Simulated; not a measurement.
# P3N5: one candidate structure, part 2 of 3

Aim: relax P3N5 from this start, structure listed in a database for this formula (C2/c, No. 15), and see where it ends.

DFT PBE, scalar-relativistic, plane waves, PAW. The steps go on from the part before.

## 3. A loose first relaxation

Input file input.yaml:

```yaml
crystal:
  lattice:
    - [4.0560744565, -2.9251840753, 0.0]
    - [4.0560744565, 2.9251840753, 0.0]
    - [-3.9822582213, 0.0, 8.2530930547]
  atoms:
    - { symbol: P, position: [0.48258421, 0.51741579, 0.25] }
    - { symbol: P, position: [0.93010972, 0.33786759, 0.55519382] }
    - { symbol: P, position: [0.33786759, 0.93010972, 0.05519382] }
    - { symbol: P, position: [0.06989028, 0.66213241, 0.44480618] }
    - { symbol: P, position: [0.66213241, 0.06989028, 0.94480618] }
    - { symbol: P, position: [0.51741579, 0.48258421, 0.75] }
    - { symbol: "N", position: [0.21071808, 0.49979318, 0.59983555] }
    - { symbol: "N", position: [0.49168489, 0.77027373, 0.19124054] }
    - { symbol: "N", position: [0.78928192, 0.50020682, 0.40016445] }
    - { symbol: "N", position: [0.50020682, 0.78928192, 0.90016445] }
    - { symbol: "N", position: [0.22972627, 0.50831511, 0.30875946] }
    - { symbol: "N", position: [0.50831511, 0.22972627, 0.80875946] }
    - { symbol: "N", position: [0.0, 0.0, 0.5] }
    - { symbol: "N", position: [0.49979318, 0.21071808, 0.09983555] }
    - { symbol: "N", position: [0.77027373, 0.49168489, 0.69124054] }
    - { symbol: "N", position: [0.0, 0.0, 0.0] }
basis:
  ecutwfc: 420
kpoints:
  mp_grid: { grid: [4, 4, 2] }
hamiltonian:
  xc: pbe
scf:
  occupations: { method: gaussian, width: 0.1 }
  lower_state_search: "off"
output:
  forces: true
  stress: true
  eigenvalues: true
relax:
  adjacent_minimum: "off"
  f_tol: 0.04
  max_steps: 70
  cell: { stress_tol: 0.4 }
```

Run with:

```bash
$ dft run input.yaml --threads 1 --pin off --max-ram 2560MiB --backend cpu --events-out ev --progress --plain --runs-dir out
```

Output:

```text
Warning: RAYON_NUM_THREADS=1 ignored (pool sized by the plan → 1); use --threads N
Engine: dft, x86_64-unknown-linux-gnu
Pseudopotentials: kind: paw
Pseudopotential: P, paw, valence charge 5, recommended cutoff 420 eV (normal), P.paw
Pseudopotential: N, paw, valence charge 5, recommended cutoff 420 eV (normal), N.paw
Functional definition: PBE
  parameter kappa = 0.804
  parameter beta = 0.06672455060314922
  exchange = pbe_x(kappa = kappa, mu = beta*pi^2/3)
  correlation = pbe_c(beta = beta)
Crystal: 16 atoms, lattice volume = 195.842 Å³
Basis set: ecut = 420 eV, 3827 PW (Γ), exchange–correlation on 72×72×128 points (8 copies of the dense FFT grid, shifted against one another)
Bands: 56, of which v1, the nominal top of the filled ones, is band 40 counted from 1 (39 counted from 0)
Symmetry: 4 space group operations
Space group: C2/c (ITA 15), of the structure as read, at distance tolerance 5.8e-5 Å
k-points: 14 of 32
Non-local potential: P, projectors of the file, l = 0: 2, l = 1: 2, l = 2: 2
Non-local potential: N, projectors of the file, l = 0: 2, l = 1: 2, l = 2: 1
PAW form: soft (Blöchl's): semilocal exchange-correlation on the pseudo side does not see the compensation charge
PAW one-centre angular grid: P, 110 points (default); XC on 64 Gauss nodes
PAW one-centre angular grid: N, 110 points (default); XC on 64 Gauss nodes
Initial density: superposition of atomic densities (neutral atoms: chi_scale 0, normalization atom), corrected by the library's trained network
Initial wavefunctions: pseudopotential atomic-orbital guess
Functional: x = pbe(κ = 0.804, μ = 0.2195149727645171), c = pbe(β = 0.06672455060314922)
SCF iter   1: F=—  HF=-8378.154159 eV  |F-HF|=—  |Δ(HF+E_count)|=         —  Δρ=4.22e-3  dr2=1.63e-2  ethr=1.77e-3  ⟨swp⟩=10.7  Hψ=5016  notcnv=0  defer=14
preconditioner: auto → Resta (q_TF=auto, 2.350 Å⁻¹)  ε∞=3.5  [insulator: Δε(μ)=3.707 eV  Ē_g=14.924 eV  σ=0.100 eV  W_gap=1.00  n_scr=46 (ndim 8)  ℏωp=23.7 eV  f_vac=0.117  D(μ)=0.00/eV (n_scr^D=0)  ε∞_Penn≈3.5]
SCF iter   2: F=—  HF=-8378.156075 eV  |F-HF|=—  |Δ(HF+E_count)|=   1.92e-3  Δρ=2.14e-3  dr2=3.46e-3  ethr=2.04e-5  ⟨swp⟩=2.4  Hψ=1446  notcnv=0  defer=21
SCF iter   3: F=—  HF=-8378.157858 eV  |F-HF|=—  |Δ(HF+E_count)|=   1.78e-3  Δρ=6.42e-4  dr2=6.17e-4  ethr=4.33e-6  ⟨swp⟩=2.2  Hψ=1090  notcnv=0  defer=21
SCF iter   4: F=—  HF=-8378.157902 eV  |F-HF|=—  |Δ(HF+E_count)|=   4.43e-5  Δρ=1.40e-4  dr2=2.90e-5  ethr=7.71e-7  ⟨swp⟩=2.1  Hψ=1178  notcnv=0  defer=21
SCF iter   5: F=—  HF=-8378.158032 eV  |F-HF|=—  |Δ(HF+E_count)|=   1.29e-4  Δρ=4.76e-5  dr2=4.21e-6  ethr=3.63e-8  ⟨swp⟩=2.1  Hψ=1239  notcnv=0  defer=21
SCF iter   6: F=—  HF=-8378.158037 eV  |F-HF|=—  |Δ(HF+E_count)|=   5.44e-6  Δρ=2.71e-5  dr2=1.37e-6  ethr=5.26e-9  ⟨swp⟩=2.0  Hψ=1217  notcnv=0  defer=21
SCF iter   7: F=-8378.158038 eV  HF=-8378.158037 eV  |F-HF|=8.73e-8  |Δ(HF+E_count)|=   3.66e-7  Δρ=5.61e-6  dr2=7.25e-8  ethr=1.25e-10  ⟨swp⟩=16.1  Hψ=5425  notcnv=0
SCF 1 converged in 7 iterations: F = -8378.158038 eV  dr2 = 7.25e-8
relax step   1: F+E_penalty+E_count = -8378.15803756 eV  Δ(F+E_penalty+E_count) = +0.000e0 eV  max|allowed force component| = 3.072e-1 eV/Å  Δτ_max = 0.0000 Å  P = +7.453 GPa  Ω = 195.842 Å³  (7 SCF iters, dr2 threshold 1.00e-7 eV, accepted)
Crystal: 16 atoms, lattice volume = 198.973 Å³
Basis set: ecut = 420 eV, 3899 PW (Γ), exchange–correlation on 72×72×128 points (8 copies of the dense FFT grid, shifted against one another)
Initial density: handed on by an earlier stage of this run
Initial wavefunctions: those handed on with the density
iter 1 solved again at ethr=4.60e-5 eV; its pass at ethr=3.10e-3 eV (dr2=3.68e-2 eV) is discarded
SCF iter   1: F=—  HF=-8378.265797 eV  |F-HF|=—  |Δ(HF+E_count)|=         —  Δρ=4.23e-3  dr2=3.57e-2  ethr=4.60e-5  ⟨swp⟩=2.3  Hψ=3456  notcnv=0
preconditioner: auto → Resta (q_TF=auto, 2.344 Å⁻¹)  ε∞=3.5  [insulator: Δε(μ)=3.595 eV  Ē_g=14.749 eV  σ=0.100 eV  W_gap=1.00  n_scr=46 (ndim 8)  ℏωp=23.5 eV  f_vac=0.123  D(μ)=0.00/eV (n_scr^D=0)  ε∞_Penn≈3.5]
SCF iter   2: F=—  HF=-8378.254761 eV  |F-HF|=—  |Δ(HF+E_count)|=   1.10e-2  Δρ=1.36e-3  dr2=3.94e-3  ethr=4.46e-5  ⟨swp⟩=2.4  Hψ=1243  notcnv=0
SCF iter   3: F=—  HF=-8378.253559 eV  |F-HF|=—  |Δ(HF+E_count)|=   1.20e-3  Δρ=5.27e-4  dr2=7.47e-4  ethr=4.93e-6  ⟨swp⟩=2.7  Hψ=1371  notcnv=0
SCF iter   4: F=—  HF=-8378.253501 eV  |F-HF|=—  |Δ(HF+E_count)|=   5.82e-5  Δρ=1.39e-4  dr2=5.14e-5  ethr=9.34e-7  ⟨swp⟩=2.3  Hψ=1326  notcnv=0
SCF iter   5: F=—  HF=-8378.253518 eV  |F-HF|=—  |Δ(HF+E_count)|=   1.78e-5  Δρ=8.36e-5  dr2=1.48e-5  ethr=6.43e-8  ⟨swp⟩=2.4  Hψ=1517  notcnv=0  defer=1
SCF iter   6: F=-8378.253524 eV  HF=-8378.253523 eV  |F-HF|=1.12e-6  |Δ(HF+E_count)|=   4.72e-6  Δρ=1.65e-5  dr2=4.91e-7  ethr=2.00e-9  ⟨swp⟩=11.6  Hψ=5190  notcnv=0
SCF 2 converged in 6 iterations: F = -8378.253524 eV  dr2 = 4.91e-7
relax step   2: F+E_penalty+E_count = -8378.25352418 eV  Δ(F+E_penalty+E_count) = -9.549e-2 eV  max|allowed force component| = 1.728e-1 eV/Å  Δτ_max = 0.0029 Å  P = +3.660 GPa  Ω = 198.973 Å³  energy of the carried Pulay correction = -8.814e-3 eV  (6 SCF iters, dr2 threshold 1.60e-6 eV, accepted)
Crystal: 16 atoms, lattice volume = 202.071 Å³
Basis set: ecut = 420 eV, 3971 PW (Γ), exchange–correlation on 72×72×128 points (8 copies of the dense FFT grid, shifted against one another)
iter 1 solved again at ethr=4.25e-5 eV; its pass at ethr=3.10e-3 eV (dr2=3.40e-2 eV) is discarded
SCF iter   1: F=—  HF=-8378.292665 eV  |F-HF|=—  |Δ(HF+E_count)|=         —  Δρ=4.06e-3  dr2=3.31e-2  ethr=4.25e-5  ⟨swp⟩=2.3  Hψ=3438  notcnv=0
preconditioner: auto → Resta (q_TF=auto, 2.338 Å⁻¹)  ε∞=3.6  [insulator: Δε(μ)=3.532 eV  Ē_g=14.601 eV  σ=0.100 eV  W_gap=1.00  n_scr=46 (ndim 8)  ℏωp=23.4 eV  f_vac=0.126  D(μ)=0.00/eV (n_scr^D=0)  ε∞_Penn≈3.6]
SCF iter   2: F=—  HF=-8378.282452 eV  |F-HF|=—  |Δ(HF+E_count)|=   1.02e-2  Δρ=1.30e-3  dr2=3.49e-3  ethr=4.14e-5  ⟨swp⟩=2.2  Hψ=1248  notcnv=0
SCF iter   3: F=—  HF=-8378.281441 eV  |F-HF|=—  |Δ(HF+E_count)|=   1.01e-3  Δρ=5.06e-4  dr2=6.72e-4  ethr=4.36e-6  ⟨swp⟩=2.3  Hψ=1361  notcnv=0
SCF iter   4: F=—  HF=-8378.281406 eV  |F-HF|=—  |Δ(HF+E_count)|=   3.51e-5  Δρ=1.39e-4  dr2=5.06e-5  ethr=8.40e-7  ⟨swp⟩=2.7  Hψ=1380  notcnv=0
SCF iter   5: F=—  HF=-8378.281421 eV  |F-HF|=—  |Δ(HF+E_count)|=   1.47e-5  Δρ=7.73e-5  dr2=1.34e-5  ethr=6.32e-8  ⟨swp⟩=2.5  Hψ=1503  notcnv=0
SCF iter   6: F=-8378.281427 eV  HF=-8378.281426 eV  |F-HF|=1.07e-6  |Δ(HF+E_count)|=   5.01e-6  Δρ=1.60e-5  dr2=4.79e-7  ethr=2.00e-9  ⟨swp⟩=10.8  Hψ=4983  notcnv=0
SCF 3 converged in 6 iterations: F = -8378.281427 eV  dr2 = 4.79e-7
relax step   3: F+E_penalty+E_count = -8378.28142707 eV  Δ(F+E_penalty+E_count) = -2.790e-2 eV  max|allowed force component| = 7.204e-2 eV/Å  Δτ_max = 0.0024 Å  P = +0.196 GPa  Ω = 202.071 Å³  energy of the carried Pulay correction = -1.740e-2 eV  (6 SCF iters, dr2 threshold 1.60e-6 eV, accepted)
Crystal: 16 atoms, lattice volume = 202.238 Å³
Basis set: ecut = 420 eV, 3975 PW (Γ), exchange–correlation on 72×72×128 points (8 copies of the dense FFT grid, shifted against one another)
iter 1 solved again at ethr=2.57e-7 eV; its pass at ethr=3.10e-3 eV (dr2=2.06e-4 eV) is discarded
SCF iter   1: F=—  HF=-8378.281799 eV  |F-HF|=—  |Δ(HF+E_count)|=         —  Δρ=3.26e-4  dr2=2.04e-4  ethr=2.57e-7  ⟨swp⟩=3.9  Hψ=3792  notcnv=0
preconditioner: auto → Resta (q_TF=auto, 2.338 Å⁻¹)  ε∞=3.6  [insulator: Δε(μ)=3.562 eV  Ē_g=14.612 eV  σ=0.100 eV  W_gap=1.00  n_scr=46 (ndim 8)  ℏωp=23.4 eV  f_vac=0.122  D(μ)=0.00/eV (n_scr^D=0)  ε∞_Penn≈3.6]
SCF iter   2: F=—  HF=-8378.281723 eV  |F-HF|=—  |Δ(HF+E_count)|=   7.61e-5  Δρ=1.17e-4  dr2=2.91e-5  ethr=2.55e-7  ⟨swp⟩=2.1  Hψ=1199  notcnv=0
SCF iter   3: F=—  HF=-8378.281714 eV  |F-HF|=—  |Δ(HF+E_count)|=   8.48e-6  Δρ=3.62e-5  dr2=3.31e-6  ethr=3.63e-8  ⟨swp⟩=2.4  Hψ=1243  notcnv=0
SCF iter   4: F=—  HF=-8378.281714 eV  |F-HF|=—  |Δ(HF+E_count)|=   2.29e-7  Δρ=1.23e-5  dr2=3.36e-7  ethr=4.13e-9  ⟨swp⟩=2.4  Hψ=1280  notcnv=0
SCF iter   5: F=-8378.281714 eV  HF=-8378.281714 eV  |F-HF|=2.89e-8  |Δ(HF+E_count)|=   1.95e-7  Δρ=7.12e-6  dr2=1.08e-7  ethr=4.05e-10  ⟨swp⟩=10.4  Hψ=4152  notcnv=0
SCF 4 converged in 5 iterations: F = -8378.281714 eV  dr2 = 1.08e-7
relax step   4: F+E_penalty+E_count = -8378.28171407 eV  Δ(F+E_penalty+E_count) = -2.870e-4 eV  max|allowed force component| = 5.116e-2 eV/Å  Δτ_max = 0.0010 Å  P = -0.007 GPa  Ω = 202.238 Å³  energy of the carried Pulay correction = -1.786e-2 eV  (5 SCF iters, dr2 threshold 3.24e-7 eV, accepted)
Crystal: 16 atoms, lattice volume = 201.941 Å³
iter 1 solved again at ethr=3.10e-6 eV; its pass at ethr=3.10e-3 eV (dr2=2.48e-3 eV) is discarded
SCF iter   1: F=—  HF=-8378.284686 eV  |F-HF|=—  |Δ(HF+E_count)|=         —  Δρ=1.21e-3  dr2=2.79e-3  ethr=3.10e-6  ⟨swp⟩=3.7  Hψ=4116  notcnv=0
preconditioner: auto → Resta (q_TF=auto, 2.338 Å⁻¹)  ε∞=3.6  [insulator: Δε(μ)=3.558 eV  Ē_g=14.607 eV  σ=0.100 eV  W_gap=1.00  n_scr=46 (ndim 8)  ℏωp=23.4 eV  f_vac=0.120  D(μ)=0.00/eV (n_scr^D=0)  ε∞_Penn≈3.6]
SCF iter   2: F=—  HF=-8378.283807 eV  |F-HF|=—  |Δ(HF+E_count)|=   8.79e-4  Δρ=5.75e-4  dr2=6.05e-4  ethr=3.10e-6  ⟨swp⟩=2.6  Hψ=1198  notcnv=0
SCF iter   3: F=—  HF=-8378.283595 eV  |F-HF|=—  |Δ(HF+E_count)|=   2.12e-4  Δρ=1.59e-4  dr2=4.19e-5  ethr=7.57e-7  ⟨swp⟩=2.0  Hψ=1204  notcnv=0
SCF iter   4: F=—  HF=-8378.283670 eV  |F-HF|=—  |Δ(HF+E_count)|=   7.50e-5  Δρ=5.00e-5  dr2=3.62e-6  ethr=5.23e-8  ⟨swp⟩=2.9  Hψ=1737  notcnv=0
SCF iter   5: F=—  HF=-8378.283670 eV  |F-HF|=—  |Δ(HF+E_count)|=   6.67e-7  Δρ=1.02e-5  dr2=2.26e-7  ethr=4.53e-9  ⟨swp⟩=2.9  Hψ=1462  notcnv=0
SCF iter   6: F=-8378.283671 eV  HF=-8378.283671 eV  |F-HF|=8.85e-9  |Δ(HF+E_count)|=   1.79e-7  Δρ=4.69e-6  dr2=4.28e-8  ethr=2.04e-10  ⟨swp⟩=10.6  Hψ=3980  notcnv=0
SCF 5 converged in 6 iterations: F = -8378.283671 eV  dr2 = 4.28e-8
relax step   5: F+E_penalty+E_count = -8378.28367063 eV  Δ(F+E_penalty+E_count) = -1.957e-3 eV  max|allowed force component| = 1.704e-2 eV/Å  Δτ_max = 0.0099 Å  P = -0.002 GPa  Ω = 201.941 Å³  energy of the carried Pulay correction = -1.704e-2 eV  (6 SCF iters, dr2 threshold 1.64e-7 eV, accepted)
Initial wavefunctions: pseudopotential atomic-orbital guess (no wavefunctions were taken with the density)
iter 1 solved again at ethr=3.78e-7 eV; its pass at ethr=3.10e-3 eV (dr2=3.02e-4 eV) is discarded
SCF iter   1: F=—  HF=-8378.303108 eV  |F-HF|=—  |Δ(HF+E_count)|=         —  Δρ=1.79e-4  dr2=9.66e-6  ethr=3.78e-7  ⟨swp⟩=4.6  Hψ=7426  notcnv=0
preconditioner: auto → Resta (q_TF=auto, 2.338 Å⁻¹)  ε∞=3.6  [insulator: Δε(μ)=3.560 eV  Ē_g=14.607 eV  σ=0.100 eV  W_gap=1.00  n_scr=46 (ndim 8)  ℏωp=23.4 eV  f_vac=0.121  D(μ)=0.00/eV (n_scr^D=0)  ε∞_Penn≈3.6]
SCF iter   2: F=—  HF=-8378.303251 eV  |F-HF|=—  |Δ(HF+E_count)|=   1.43e-4  Δρ=8.81e-5  dr2=1.98e-6  ethr=1.21e-8  ⟨swp⟩=2.1  Hψ=1326  notcnv=0
SCF iter   3: F=—  HF=-8378.303271 eV  |F-HF|=—  |Δ(HF+E_count)|=   1.96e-5  Δρ=2.32e-5  dr2=1.38e-7  ethr=2.48e-9  ⟨swp⟩=2.7  Hψ=1394  notcnv=0
SCF iter   4: F=-8378.303272 eV  HF=-8378.303272 eV  |F-HF|=1.79e-9  |Δ(HF+E_count)|=   1.21e-6  Δρ=1.71e-6  dr2=2.75e-9  ethr=1.28e-11  ⟨swp⟩=9.2  Hψ=4508  notcnv=0
SCF 6 converged in 4 iterations: F = -8378.303272 eV  dr2 = 2.75e-9
relax step   6: F+E_penalty+E_count = -8378.30327189 eV  Δ(F+E_penalty+E_count) = -1.960e-2 eV  max|allowed force component| = 1.647e-2 eV/Å  Δτ_max = 0.0000 Å  P = +0.161 GPa  Ω = 201.941 Å³  stress off target by 2.06e-1 GPa  SCF on the basis re-selected at this cell (its energy is not comparable with the rows above)  (4 SCF iters)
basis re-selected at this cell: Δ(F+E_penalty+E_count) = -1.960e-2 eV, ΔP = +0.163 GPa vs the last step (what re-selecting the basis moved, of the pressure what is left beyond the Pulay correction that the steps carried, after the strain that the cell walked since its last selection, with what the two solves' SCF thresholds leave and, on support functions, any second-order correction that the steps lacked; it is no measure of the basis error at this ecutwfc). This SCF's stress stands 2.06e-1 GPa from its target on what of the cell is left free (relax.cell.stress_tol is 4.00e-1 GPa) and its largest allowed force component is 1.65e-2 eV/Å (relax.f_tol is 4.00e-2 eV/Å): within both
SCF converged after 4 iterations
Free energy (F): -8378.303272 eV
Harris-Foulkes:  -8378.303272 eV  (|F-HF|=1.79e-9)
Internal energy: -8378.303272 eV  (E = F + TS)
E sigma→0 (E₀):  -8378.303272 eV
Fermi energy:    7.354458 eV
--- Per-component energies (eV) ---
  E_band       = -207.694694
  E_kinetic    = 1812.821368
  E_local      = -3884.062537  (includes V_loc(G=0)·N_el)
  E_nonlocal   = 640.419496
  E_hartree    = 1306.347128
  E_xc         = -983.766028
  E_vxc        = -1146.623800  (∫ρ·V_xc dr)
  E_paw        = -4693.917868  (= ΣΔE_a)
  E_vpaw       = -242.945390  (= ΣTr[D̂ρ^β])
  E_aug_tail   = 0.001059  (compensation charges beyond the density's cutoff)
  E_ewald      = -2576.145889
  E_smearing   = -0.000000  (= −TS)
  E_closure    = 0.000000  (closes the sum)
  Σ components = -8378.303272   (vs F -8378.303272, Δ=0.00e0)
--- Forces (eV/Å), atoms counted from 1 ---
  atom   1  P     -0.00000000     0.01503246    -0.00000000
  atom   2  P      0.00649151    -0.01167069     0.01535642
  atom   3  P      0.00649151     0.01167069     0.01535642
  atom   4  P     -0.00649151     0.01167069    -0.01535642
  atom   5  P     -0.00649151    -0.01167069    -0.01535642
  atom   6  P      0.00000000    -0.01503246     0.00000000
  atom   7  N     -0.01647113    -0.00310623    -0.00207850
  atom   8  N     -0.01016529    -0.00541564    -0.00224508
  atom   9  N      0.01647113     0.00310623     0.00207850
  atom  10  N      0.01647113    -0.00310623     0.00207850
  atom  11  N      0.01016529    -0.00541564     0.00224508
  atom  12  N      0.01016529     0.00541564     0.00224508
  atom  13  N      0.00000000     0.00000000     0.00000000
  atom  14  N     -0.01647113     0.00310623    -0.00207850
  atom  15  N     -0.01016529     0.00541564    -0.00224508
  atom  16  N     -0.00000000     0.00000000     0.00000000
  max |Σ_I F_I| component: 8.67e-18 eV/Å
--- Stress (GPa, compression-positive) ---
        0.084159      -0.000000       0.019505
       -0.000000       0.205549       0.000000
        0.019500       0.000000       0.192230
  P = ⅓ Tr σ = 0.1606 GPa (1.606 kbar)
--- Band table (eV; the first three rows and the last of 14) ---
  k-point 0: bands = ["-14.7812", "-14.0762", "-12.9576", "-10.8502", "-10.6857", "-10.4597", "-10.4328", "-10.2802", "-10.2000", "-9.7592", "-7.1197", "-6.9170", "-6.8737", "-4.1208", "-4.0408", "-3.2715", "-2.7222", "-2.1149", "-1.5944", "-1.5638", "-0.7406", "-0.7327", "-0.7117", "-0.1895", "1.7027", "2.1745", "2.2673", "2.2956", "2.3138", "2.8977", "2.9287", "3.0732", "3.1168", "3.6598", "3.7927", "4.2836", "4.4090", "4.7595", "5.2062", "5.5754", "9.8271", "10.0183", "10.6633", "10.8097", "10.9155", "11.0148", "11.3436", "11.8626", "11.9750", "12.0549", "12.1094", "13.0520", "13.3291", "13.6218", "13.7591", "13.8690"]
  k-point 1: bands = ["-14.5224", "-14.5224", "-12.0788", "-12.0788", "-10.4636", "-10.4636", "-10.4052", "-10.4052", "-9.7033", "-9.7033", "-7.3680", "-7.3680", "-5.5774", "-5.5774", "-3.0491", "-3.0491", "-2.7652", "-2.7652", "-1.4420", "-1.4420", "-0.8757", "-0.8757", "-0.3515", "-0.3515", "1.9615", "1.9615", "2.1764", "2.1764", "2.6816", "2.6816", "2.9685", "2.9685", "3.4885", "3.4885", "3.9292", "3.9292", "4.6969", "4.6969", "5.2780", "5.2780", "9.8410", "9.8410", "10.6954", "10.6954", "11.4314", "11.4314", "11.6014", "11.6014", "12.0850", "12.0850", "12.4610", "12.4610", "13.2542", "13.2542", "13.4685", "13.4685"]
  k-point 2: bands = ["-14.6068", "-14.0636", "-12.8296", "-11.6225", "-11.2078", "-10.6069", "-10.3720", "-10.0924", "-9.7329", "-9.6628", "-7.7400", "-6.4038", "-5.7460", "-4.6026", "-3.7065", "-3.2994", "-2.7272", "-2.3993", "-1.6056", "-1.2770", "-1.0158", "-0.7492", "-0.4863", "-0.2465", "1.4493", "1.6660", "2.0718", "2.3383", "2.7196", "2.9120", "2.9728", "3.1461", "3.3327", "3.5875", "3.9652", "4.1472", "4.2336", "4.5953", "5.0502", "5.3093", "9.7705", "10.0432", "10.3656", "10.7793", "11.1329", "11.2117", "11.4753", "11.8014", "12.1233", "12.4517", "12.6376", "12.8107", "13.0074", "13.5275", "14.0642", "14.1512"]
  k-point 13: bands = ["-13.9123", "-13.9123", "-12.5675", "-12.5675", "-11.8049", "-11.8049", "-10.0407", "-10.0407", "-9.8443", "-9.8443", "-5.8085", "-5.8085", "-4.9198", "-4.9198", "-3.4579", "-3.4579", "-2.4726", "-2.4726", "-1.6718", "-1.6718", "-1.1525", "-1.1525", "-0.2853", "-0.2853", "1.4114", "1.4114", "1.8750", "1.8750", "2.6021", "2.6021", "3.0333", "3.0333", "3.3020", "3.3020", "3.8735", "3.8735", "4.5763", "4.5763", "4.8292", "4.8292", "9.8056", "9.8056", "10.4258", "10.4258", "11.1442", "11.1442", "12.3549", "12.3549", "12.4924", "12.4924", "13.2910", "13.2910", "13.6067", "13.6067", "14.2768", "14.2768"]
--- Relaxed structure (5 steps of the walk, 5 accepted, 1 SCFs on fresh bases) ---
  F+E_penalty+E_count = -8378.30327189 eV   max|allowed force component| = 1.647e-2 eV/Å   (the final SCF, on the basis selected at the relaxed cell)
  cell:  # Å, volume = 201.9410 Å³
    - [4.099687371232742, -2.9504775139785804, 0.004298217979955055]
    - [4.099687371232742, 2.9504775139785804, 0.004298217979955065]
    - [-4.016331633110743, 1.9668619996472392e-17, 8.34319550834204]
  atoms:
    - { symbol: P, position: [0.4825154216321544, 0.5174845783678457, 0.25] }
    - { symbol: P, position: [0.9296657405424218, 0.3379663785435513, 0.5551220951292748] }
    - { symbol: P, position: [0.33796637854355094, 0.9296657405424215, 0.05512209512927465] }
    - { symbol: P, position: [0.07033425945757832, 0.6620336214564488, 0.4448779048707254] }
    - { symbol: P, position: [0.6620336214564488, 0.07033425945757837, 0.9448779048707255] }
    - { symbol: P, position: [0.5174845783678458, 0.48251542163215444, 0.7500000000000001] }
    - { symbol: N, position: [0.21034325884196756, 0.49969372389593936, 0.5999420741383282] }
    - { symbol: N, position: [0.4934391042371498, 0.7703323876871049, 0.19157761731532905] }
    - { symbol: N, position: [0.7896567411580322, 0.5003062761040606, 0.40005792586167177] }
    - { symbol: N, position: [0.5003062761040606, 0.7896567411580324, 0.9000579258616719] }
    - { symbol: N, position: [0.2296676123128949, 0.50656089576285, 0.308422382684671] }
    - { symbol: N, position: [0.5065608957628501, 0.22966761231289506, 0.8084223826846714] }
    - { symbol: N, position: [2.7755575615628914e-17, 2.7755575615628914e-17, 0.49999999999999994] }
    - { symbol: N, position: [0.49969372389593936, 0.2103432588419676, 0.09994207413832823] }
    - { symbol: N, position: [0.7703323876871049, 0.4934391042371497, 0.6915776173153289] }
    - { symbol: N, position: [-1.131622182033471e-21, -1.9663826388264498e-20, -2.463172364514453e-21] }
```

Run time: 63 s. Hardware: 1 thread of Intel Xeon Platinum 8375C at 2.90GHz (Ice Lake), shared host; peak memory 0.54 GiB.

The steps of the relaxation:

| step | E - E(step 1) (eV/cell) | largest force component (eV/Å) | pressure (GPa) | volume (Å³) |
| --- | --- | --- | --- | --- |
| 1 | 0.0000 | 0.3072 | 7.45 | 195.84 |
| 2 | -0.0955 | 0.1728 | 3.66 | 198.97 |
| 3 | -0.1234 | 0.0720 | 0.20 | 202.07 |
| 4 | -0.1237 | 0.0512 | -0.01 | 202.24 |
| 5 | -0.1256 | 0.0170 | 0.00 | 201.94 |
| 6 | -0.1452 | 0.0165 | 0.16 | 201.94 |

Step 1 is the start. Step 6 repeats the geometry before it on a plane-wave basis chosen anew for that cell, so its energy need not be comparable with the rows above.

Lengths and angles in the start's conventional setting:

|  | before | after | change |
| --- | --- | --- | --- |
| a (Å) | 8.112 | 8.199 | +1.1 % |
| b (Å) | 5.850 | 5.901 | +0.9 % |
| c (Å) | 9.164 | 9.260 | +1.0 % |
| β (°) | 115.76 | 115.65 | -0.1 % |
| volume (Å³/atom) | 12.24 | 12.62 | +3.1 % |
| shortest distance (Å) | 1.543 | 1.559 | +1.0 % |
| space group (0.01 Å) | C2/c | C2/c | same |

The run keeps the 4 symmetry operations of the start, so it could not have lowered the symmetry.

(Continued in part 3 of 3.)
